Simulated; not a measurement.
# CuAs2 (I4/mmm) in the unnamed code: convergence with k mesh

Aim: find how far k mesh must go before the results for CuAs2 settle, at PBEsol. This setting moves, with any that are tied to it; all else stays.

Program: the unnamed code. These are calculated values, not measurements. Logs are shortened: lines on timing, memory, paths and dates and some standing lists are left out, and cuts for length are marked.

## 1. The structure

The structure is tetragonal, space group I4/mmm (No. 139). Conventional cell: a = 4.267 Å, b = 4.267 Å, c = 6.066 Å, α = 90.00°, β = 90.00°, γ = 90.00°. As (site symmetry -4m2) is surrounded by 4 Cu at 2.62 Å. Around Cu (site symmetry 4/mmm) lie 8 As at 2.62 Å.

The cell comes from a database or a generator and needn't be the stable form of this composition.

## 2. With k mesh 3 × 3 × 3

The input, input.yaml:

```yaml
crystal:
  lattice:
    - [-2.133382, 2.133382, 3.033085]
    - [2.133382, -2.133382, 3.033085]
    - [2.133382, 2.133382, -3.033085]
  atoms:
    - { symbol: As, position: [0.25, 0.75, 0.5] }
    - { symbol: As, position: [0.75, 0.25, 0.5] }
    - { symbol: Cu, position: [0.0, 0.0, 0.0] }
hamiltonian:
  xc: pbesol
  pseudopotentials: { kind: paw, source: jth, xc_functional: pbe }
kpoints:
  mp_grid: { grid: [3, 3, 3] }
scf:
  occupations: { method: gaussian, width: 0.05 }
output:
  forces: true
  stress: true
  eigenvalues: true
```

Potentials or basis: JTH PAW.

Command:

```bash
$ dft run input.yaml --threads 2 --pin off --max-ram 5632MiB --backend cpu --events-out ev --progress --plain --runs-dir out
```

Standard output:

```text
Warning: the checks of this As dataset prove no rule for summing its radial tables, as where they were carried onto another mesh than they were made on, and Gregory's rule is taken, under which a leading mesh point left out moves its sums only by what lay on the interval it spanned. That does not make them correct, and they differ from Quantum ESPRESSO's on this file; a re-export a fraction of a mesh step off can move them. hamiltonian.pseudopotentials.radial_quadrature: simpson_from_first_knot sums it by `pw.x`'s rule; on a PAW file no value gives `pw.x`'s numbers. What more to know: hamiltonian.pseudopotentials.radial_quadrature, in the input reference
Warning: the checks of this Cu dataset prove no rule for summing its radial tables, as where they were carried onto another mesh than they were made on, and Gregory's rule is taken, under which a leading mesh point left out moves its sums only by what lay on the interval it spanned. That does not make them correct, and they differ from Quantum ESPRESSO's on this file; a re-export a fraction of a mesh step off can move them. hamiltonian.pseudopotentials.radial_quadrature: simpson_from_first_knot sums it by `pw.x`'s rule; on a PAW file no value gives `pw.x`'s numbers. What more to know: hamiltonian.pseudopotentials.radial_quadrature, in the input reference
Warning: RAYON_NUM_THREADS=2 ignored (pool sized by the plan → 2); use --threads N
Engine: dft, aarch64-unknown-linux-gnu
Pseudopotentials: kind: paw
Pseudopotential: As, paw, valence charge 15, recommended cutoff 1350 eV (normal), As.paw
Pseudopotential: Cu, paw, valence charge 19, recommended cutoff 1350 eV (normal), Cu.paw
Functional definition: PBEsol
  exchange = pbesol_x
  correlation = pbesol_c
Crystal: 3 atoms, lattice volume = 55.218 Å³
Basis set: ecut = 1350 eV, 6199 PW (Γ), exchange–correlation on 108×108×108 points (8 copies of the dense FFT grid, shifted against one another)
Bands: 30, of which v1, the nominal top of the filled ones, is band 25 counted from 1 (24 counted from 0)
Symmetry: 16 space group operations
Space group: I4/mmm (ITA 139), of the structure as read, at distance tolerance 3.8e-5 Å
k-points: 6 of 27
Non-local potential: As, projectors of the file, l = 0: 2, l = 1: 2, l = 2: 2
Non-local potential: Cu, projectors of the file, l = 0: 2, l = 1: 2, l = 2: 2
PAW form: soft (Blöchl's): semilocal exchange-correlation on the pseudo side does not see the compensation charge
PAW frozen core: As, regenerated for the run's functional, and the local potential with it (the file was generated under x = pbe(κ = 0.804, μ = 0.2195149727645171), c = pbe(β = 0.06672455060314922))
PAW frozen core: Cu, regenerated for the run's functional, and the local potential with it (the file was generated under x = pbe(κ = 0.804, μ = 0.2195149727645171), c = pbe(β = 0.06672455060314922))
PAW one-centre angular grid: As, 590 points (default); XC on 64 Gauss nodes
PAW one-centre angular grid: Cu, 590 points (default); XC on 64 Gauss nodes
Initial density: superposition of atomic densities (chi_scale 0.1, normalization cell, long waves kept (reshape's long-wave potential 0.00 eV rms))
Initial wavefunctions: pseudopotential atomic-orbital guess
Functional: x = pbesol(κ = 0.804, μ = 0.12345679012345678), c = pbesol(β = 0.046)
SCF iter   1: F=—  HF=-16210.140775 eV  |F-HF|=—  |Δ(HF+E_count)|=         —  Δρ=6.27e-2  dr2=1.91e0  ethr=3.10e-3  ⟨swp⟩=9.5  Hψ=973  notcnv=0
preconditioner: auto → LDOS  [insulator: Δε(μ)=0.487 eV  Ē_g=8.554 eV  σ=0.050 eV  W_gap=0.60  n_scr=14 (ndim 8)  ℏωp=22.9 eV  f_vac=0.028  D(μ)=12.17/eV (n_scr^D=258)  ε∞_Penn≈8.2  β→1.0]
SCF iter   2: F=—  HF=-16209.745994 eV  |F-HF|=—  |Δ(HF+E_count)|=   3.95e-1  Δρ=1.35e-2  dr2=1.32e-1  ethr=3.10e-3  ⟨swp⟩=2.0  Hψ=298  notcnv=0  defer=10
SCF iter   3: F=—  HF=-16209.922373 eV  |F-HF|=—  |Δ(HF+E_count)|=   1.76e-1  Δρ=4.25e-2  dr2=1.01e0  ethr=2.70e-4  ⟨swp⟩=2.7  Hψ=346  notcnv=0  defer=10
SCF iter   4: F=—  HF=-16209.890336 eV  |F-HF|=—  |Δ(HF+E_count)|=   3.20e-2  Δρ=3.88e-2  dr2=8.59e-1  ethr=2.70e-4  ⟨swp⟩=1.0  Hψ=228  notcnv=0  defer=10
SCF iter   5: F=—  HF=-16209.751830 eV  |F-HF|=—  |Δ(HF+E_count)|=   1.39e-1  Δρ=1.74e-2  dr2=1.97e-1  ethr=2.70e-4  ⟨swp⟩=2.0  Hψ=334  notcnv=0  defer=10
SCF iter   6: F=—  HF=-16209.727042 eV  |F-HF|=—  |Δ(HF+E_count)|=   2.48e-2  Δρ=1.16e-2  dr2=7.75e-2  ethr=2.70e-4  ⟨swp⟩=2.0  Hψ=251  notcnv=0  defer=10
SCF iter   7: F=—  HF=-16209.717128 eV  |F-HF|=—  |Δ(HF+E_count)|=   9.91e-3  Δρ=4.05e-3  dr2=4.39e-3  ethr=1.58e-4  ⟨swp⟩=2.0  Hψ=223  notcnv=0  defer=10
SCF iter   8: F=—  HF=-16209.717984 eV  |F-HF|=—  |Δ(HF+E_count)|=   8.56e-4  Δρ=2.16e-3  dr2=1.28e-3  ethr=8.97e-6  ⟨swp⟩=1.8  Hψ=250  notcnv=0  defer=10
SCF iter   9: F=—  HF=-16209.718533 eV  |F-HF|=—  |Δ(HF+E_count)|=   5.49e-4  Δρ=6.79e-4  dr2=2.13e-4  ethr=2.61e-6  ⟨swp⟩=1.0  Hψ=170  notcnv=0  defer=10
SCF iter  10: F=—  HF=-16209.718568 eV  |F-HF|=—  |Δ(HF+E_count)|=   3.56e-5  Δρ=1.03e-4  dr2=4.17e-6  ethr=4.36e-7  ⟨swp⟩=2.0  Hψ=200  notcnv=0  defer=10
SCF iter  11: F=—  HF=-16209.718543 eV  |F-HF|=—  |Δ(HF+E_count)|=   2.51e-5  Δρ=6.93e-5  dr2=2.63e-6  ethr=8.50e-9  ⟨swp⟩=2.0  Hψ=232  notcnv=0  defer=10
SCF iter  12: F=—  HF=-16209.718543 eV  |F-HF|=—  |Δ(HF+E_count)|=   3.29e-7  Δρ=2.09e-5  dr2=2.57e-7  ethr=5.37e-9  ⟨swp⟩=2.0  Hψ=195  notcnv=0  defer=10
SCF iter  13: F=-16209.718543 eV  HF=-16209.718543 eV  |F-HF|=2.36e-10  |Δ(HF+E_count)|=   2.21e-8  Δρ=1.83e-6  dr2=1.59e-9  ethr=2.04e-10  ⟨swp⟩=8.2  Hψ=698  notcnv=0
SCF 1 converged in 13 iterations: F = -16209.718543 eV  dr2 = 1.59e-9
SCF converged after 13 iterations
Free energy (F): -16209.718543 eV
Harris-Foulkes:  -16209.718543 eV  (|F-HF|=2.36e-10)
Internal energy: -16209.703356 eV  (E = F + TS)
E sigma→0 (E₀):  -16209.710950 eV
Entropy (-TS):   -0.015187 eV (-5.062 meV/atom)
Fermi energy:    12.632874 eV
--- Per-component energies (eV) ---
  E_band       = -862.803922
  E_kinetic    = 508.331379
  E_local      = -8102.670538  (includes V_loc(G=0)·N_el)
  E_nonlocal   = -1118.209939
  E_hartree    = 3270.422437
  E_xc         = -188.878350
  E_vxc        = -244.786555  (∫ρ·V_xc dr)
  E_paw        = -4479.033558  (= ΣΔE_a)
  E_vpaw       = 1553.685977  (= ΣTr[D̂ρ^β])
  E_aug_tail   = 0.000054  (compensation charges beyond the density's cutoff)
  E_ewald      = -6101.803691
  E_core_change = 2.138850  (= ΣΔE_core)
  E_smearing   = -0.015187  (= −TS)
  E_closure    = -0.000000  (closes the sum)
  Σ components = -16209.718543   (vs F -16209.718543, Δ=0.00e0)
--- Forces (eV/Å), atoms counted from 1 ---
  atom   1  As     0.00000000    -0.00000000     0.00000000
  atom   2  As     0.00000000    -0.00000000     0.00000000
  atom   3  Cu     0.00000000     0.00000000    -0.00000000
  max |Σ_I F_I| component: 3.47e-17 eV/Å
--- Stress (GPa, compression-positive) ---
       -4.778478       0.000000      -0.000000
        0.000000      -4.778478       0.000000
        0.000000       0.000000      -4.152575
  P = ⅓ Tr σ = -4.5698 GPa (-45.698 kbar)
--- Band table (eV; the first three rows and the last of 6) ---
  k-point 0: bands = ["-100.5176", "-58.0415", "-58.0415", "-58.0411", "-23.6629", "-23.6552", "-23.6496", "-23.6442", "-23.6442", "-23.6317", "-23.6269", "-23.6269", "-23.6138", "-23.6077", "-1.5162", "4.8130", "7.6481", "7.6481", "7.6747", "9.0215", "9.0252", "11.8937", "11.8937", "11.9532", "13.4981", "13.6146", "13.6146", "16.1405", "16.1806", "16.1806"]
  k-point 1: bands = ["-100.5176", "-58.0416", "-58.0416", "-58.0411", "-23.6568", "-23.6453", "-23.6421", "-23.6381", "-23.6368", "-23.6368", "-23.6368", "-23.6333", "-23.6263", "-23.6093", "-0.1027", "2.8649", "6.9460", "7.7296", "7.7757", "9.1073", "9.2758", "9.3762", "9.4102", "9.5139", "14.1205", "14.9808", "15.4519", "15.5633", "19.6141", "20.8063"]
  k-point 2: bands = ["-100.5176", "-58.0416", "-58.0416", "-58.0411", "-23.6507", "-23.6450", "-23.6433", "-23.6399", "-23.6396", "-23.6359", "-23.6310", "-23.6310", "-23.6261", "-23.6196", "-0.3880", "2.4788", "7.9924", "7.9972", "8.9752", "8.9781", "8.9787", "9.8677", "10.7882", "10.7997", "11.9797", "12.6412", "12.6535", "17.5482", "18.5515", "18.5704"]
  k-point 5: bands = ["-100.5176", "-58.0416", "-58.0416", "-58.0411", "-23.6499", "-23.6457", "-23.6423", "-23.6375", "-23.6373", "-23.6354", "-23.6329", "-23.6328", "-23.6266", "-23.6208", "1.2039", "1.3362", "6.1757", "7.7691", "8.3407", "8.6225", "8.9908", "9.1952", "9.5839", "10.5331", "13.4025", "14.0673", "16.3099", "16.6335", "18.8416", "19.7596"]
```

Run time: 1.9 s. Hardware: 2 threads of Arm Neoverse V2, shared host; peak memory 0.45 GiB.

Results:

| Item | Value |
| --- | --- |
| Free energy | -16209.7185 eV |
| Pressure | -4.6 GPa |
| Band gap on the k mesh | none (metal or under the smearing width) |

## 3. With k mesh 4 × 4 × 4

input.yaml: that of step 2 with these lines changed.

```diff
@@ -13,3 +13,3 @@
 kpoints:
-  mp_grid: { grid: [3, 3, 3] }
+  mp_grid: { grid: [4, 4, 4] }
 scf:
```

Potentials or basis: JTH PAW.

Command:

```bash
$ dft run input.yaml --threads 2 --pin off --max-ram 5632MiB --backend cpu --events-out ev --progress --plain --runs-dir out
```

Wall time 2.7 s (2 threads of Arm Neoverse V2, shared host); peak memory 0.5 GiB.

Results:

| Item | Value |
| --- | --- |
| Free energy | -16209.8362 eV |
| Pressure | -4.3 GPa |
| Band gap on the k mesh | none (metal or under the smearing width) |

## 4. With k mesh 5 × 5 × 5

input.yaml: that of step 3 with these lines changed.

```diff
@@ -13,3 +13,3 @@
 kpoints:
-  mp_grid: { grid: [4, 4, 4] }
+  mp_grid: { grid: [5, 5, 5] }
 scf:
```

Command:

```bash
$ dft run input.yaml --threads 2 --pin off --max-ram 5632MiB --backend cpu --events-out ev --progress --plain --runs-dir out
```

Run time: 4.7 s. Hardware: 2 threads of Arm Neoverse V2, shared host; peak memory 0.52 GiB.

What came out:

| Property | Result |
| --- | --- |
| Free energy | -16209.6947 eV |
| Pressure | -3.6 GPa |
| Band gap on the k mesh | none (metal or under the smearing width) |

## 5. With k mesh 6 × 6 × 6

input.yaml: that of step 4 with these lines changed.

```diff
@@ -13,3 +13,3 @@
 kpoints:
-  mp_grid: { grid: [5, 5, 5] }
+  mp_grid: { grid: [6, 6, 6] }
 scf:
```

Command:

```bash
$ dft run input.yaml --threads 2 --pin off --max-ram 5632MiB --backend cpu --events-out ev --progress --plain --runs-dir out
```

It took 6.1 s on 2 threads of Arm Neoverse V2, shared host; peak memory 0.58 GiB.

What came out:

```yaml
Free_energy: -16209.7942 eV
Pressure: -4.5 GPa
Band_gap_on_the_k_mesh: none (metal or under the smearing width)
```

## 6. With k mesh 8 × 8 × 8

input.yaml: that of step 5 with these lines changed.

```diff
@@ -13,3 +13,3 @@
 kpoints:
-  mp_grid: { grid: [6, 6, 6] }
+  mp_grid: { grid: [8, 8, 8] }
 scf:
```

Potentials or basis: JTH PAW.

Command:

```bash
$ dft run input.yaml --threads 2 --pin off --max-ram 5632MiB --backend cpu --events-out ev --progress --plain --runs-dir out
```

Wall time 9.9 s (2 threads of Arm Neoverse V2, shared host); peak memory 0.72 GiB.

Results (log left out):

| Property | Result |
| --- | --- |
| Free energy | -16209.7924 eV |
| Pressure | -4.3 GPa |
| Band gap on the k mesh | none (metal or under the smearing width) |

## 7. With k mesh 10 × 10 × 10

input.yaml: that of step 6 with these lines changed.

```diff
@@ -13,3 +13,3 @@
 kpoints:
-  mp_grid: { grid: [8, 8, 8] }
+  mp_grid: { grid: [10, 10, 10] }
 scf:
```

Command:

```bash
$ dft run input.yaml --threads 2 --pin off --max-ram 5632MiB --backend cpu --events-out ev --progress --plain --runs-dir out
```

Wall time 17 s (2 threads of Arm Neoverse V2, shared host); peak memory 0.92 GiB.

The run converged. Its results:

```
Free energy            : -16209.7870 eV
Pressure               : -4.2 GPa
Band gap on the k mesh : none (metal or under the smearing width)
```

## 8. With k mesh 12 × 12 × 12

input.yaml: that of step 7 with these lines changed.

```diff
@@ -13,3 +13,3 @@
 kpoints:
-  mp_grid: { grid: [10, 10, 10] }
+  mp_grid: { grid: [12, 12, 12] }
 scf:
```

Command:

```bash
$ dft run input.yaml --threads 2 --pin off --max-ram 5632MiB --backend cpu --events-out ev --progress --plain --runs-dir out
```

Run time: 31 s. Hardware: 2 threads of Arm Neoverse V2, shared host; peak memory 1.2 GiB.

It converged, with:

```yaml
Free_energy: -16209.7945 eV
Pressure: -4.3 GPa
Band_gap_on_the_k_mesh: none (metal or under the smearing width)
```

## 9. With k mesh 14 × 14 × 14

input.yaml: that of step 8 with these lines changed.

```diff
@@ -13,3 +13,3 @@
 kpoints:
-  mp_grid: { grid: [12, 12, 12] }
+  mp_grid: { grid: [14, 14, 14] }
 scf:
```

Potentials or basis: JTH PAW.

Command:

```bash
$ dft run input.yaml --threads 2 --pin off --max-ram 5632MiB --backend cpu --events-out ev --progress --plain --runs-dir out
```

Run time: 36 s. Hardware: 2 threads of Arm Neoverse V2, shared host; peak memory 1.6 GiB.

It converged, with:

| Property | Result |
| --- | --- |
| Free energy | -16209.7929 eV |
| Pressure | -4.2 GPa |
| Band gap on the k mesh | none (metal or under the smearing width) |

## 10. Summary

| k mesh | energy less the tightest run, at zero smearing (meV/atom) | pressure (GPa) | SCF cycles | CPU time (s) | peak memory (GiB) |
| --- | --- | --- | --- | --- | --- |
| 3 × 3 × 3 | 26.88 | -4.57 | 13 | 3.5 | 0.45 |
| 4 × 4 × 4 | -14.29 | -4.35 | 10 | 5.2 | 0.5 |
| 5 × 5 × 5 | 34.31 | -3.59 | 10 | 8.7 | 0.52 |
| 6 × 6 × 6 | -0.25 | -4.51 | 9 | 12 | 0.58 |
| 8 × 8 × 8 | 0.02 | -4.30 | 9 | 19 | 0.72 |
| 10 × 10 × 10 | 1.90 | -4.20 | 10 | 34 | 0.92 |
| 12 × 12 × 12 | -0.62 | -4.27 | 9 | 58 | 1.2 |
| 14 × 14 × 14 | 0.00 | -4.16 | 8 | 72 | 1.6 |

Against the tightest run, the energy stays within 1 meV/atom from 12 × 12 × 12 on. Not settled before the last step: the pressure (to 0.1 GPa). Meshes of other sizes hit other points, so gaps and Fermi surfaces needn't settle smoothly. The tightest run that finished is the yardstick and may itself not be fully converged.
